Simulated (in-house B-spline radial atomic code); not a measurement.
# Np⁴⁰⁺: a scan of exact exchange under G0W0

Question: is there a share of exact exchange at which G0W0 leaves the highest level of Np⁴⁰⁺ where the start put it?

Method: RPA, second order, AC-SOSEX and G0W0 (contour deformation) on a scalar-relativistic mean field, all electrons; no spin-orbit coupling, Breit or QED terms, no two-electron picture change. Code: an in-house B-spline radial atomic code, version 1.

## (1) What is computed

| Property | Result |
| --- | --- |
| element | neptunium (Z = 93) |
| charge | +40 |
| electrons | 53 |
| configuration | [Kr] 4d10 4f7 |
| Hamiltonian | scalar-relativistic (spin-free one-electron X2C), finite nucleus |
| shares of exact exchange | 0.00, 0.10, 0.20, 0.30, 0.40, 0.50, 0.60, 0.70, 0.80, 0.90, 1.00 |

The outer shells:

Np40+
```
[Kr] core
4d [↑↓][↑↓][↑↓][↑↓][↑↓]
4f [↑ ][↑ ][↑ ][↑ ][↑ ][↑ ][↑ ]
```

## (2) The run with 0 % exact exchange

Input settings:

```ini
Z = 93
electrons = 53.0
configuration = [Kr] 4d10 4f7
hamiltonian = x2c
method = pbeh
lmax = 9
exact_exchange_fraction = 0.0
rms_radius = 5.743554869145866
spin_polarised = True
box_radius = 2.47
intervals = 60
```

Started as:

```sh
$ python run_gw.py task.json out
```

The settings of every run stand in task.json; they run in order.

The runs that follow: The run with 10 % exact exchange; The run with 20 % exact exchange; The run with 30 % exact exchange; The run with 40 % exact exchange; The run with 50 % exact exchange; The run with 60 % exact exchange; The run with 70 % exact exchange; The run with 80 % exact exchange; The run with 90 % exact exchange; The run with 100 % exact exchange.

Before running it: what results should come out? Wanted: highest level, mean field; highest level, G0W0; RPA correlation energy; RPA+SOSEX.

The runs gave:

| quantity | value |
| --- | --- |
| highest level, mean field (range over the runs) | -1861.90 to -1818.27 eV |
| highest level, G0W0 (range over the runs) | -1858.33 to -1858.15 eV |
| RPA correlation energy | -4.923 to -4.757 hartree |
| RPA+SOSEX | -3.5341 to -3.4130 hartree |
| tabulated theoretical ionisation energy (4f shell) | 1820.0 ± 90 eV (NIST Atomic Spectra Database, ionization energies) |
| G0W0 removal energy less that value | +38.2 to +38.3 eV |

What this shows: The starts spread the highest level over 43.6 eV; after G0W0 0.17 eV remain, 0.40 % of that. Without exact exchange the level is bound too weakly, and G0W0 lowers it by 40 eV. The correction changes sign near 92 % exact exchange, where the start's level already equals its G0W0 level. RPA gives the most correlation at 0 % exact exchange and the least at 100 % exact exchange (3.4 % apart); over the runs it loosely follows the gap of the start, as smaller excitation energies give more correlation. All G0W0 removal energies agree with the tabulated theoretical ionisation energy, 1820.0 ± 90 eV, within its uncertainty. Spin-orbit coupling, which splits the 4f shell strongly in so heavy an element, is left out.

Timing: 10 timed runs behind this took 4.5 to 7.3 s of wall time each (median 5.4 s), on one thread of Intel Xeon Platinum 8488C (Sapphire Rapids). The hosts were shared with other jobs, which can slow a run.
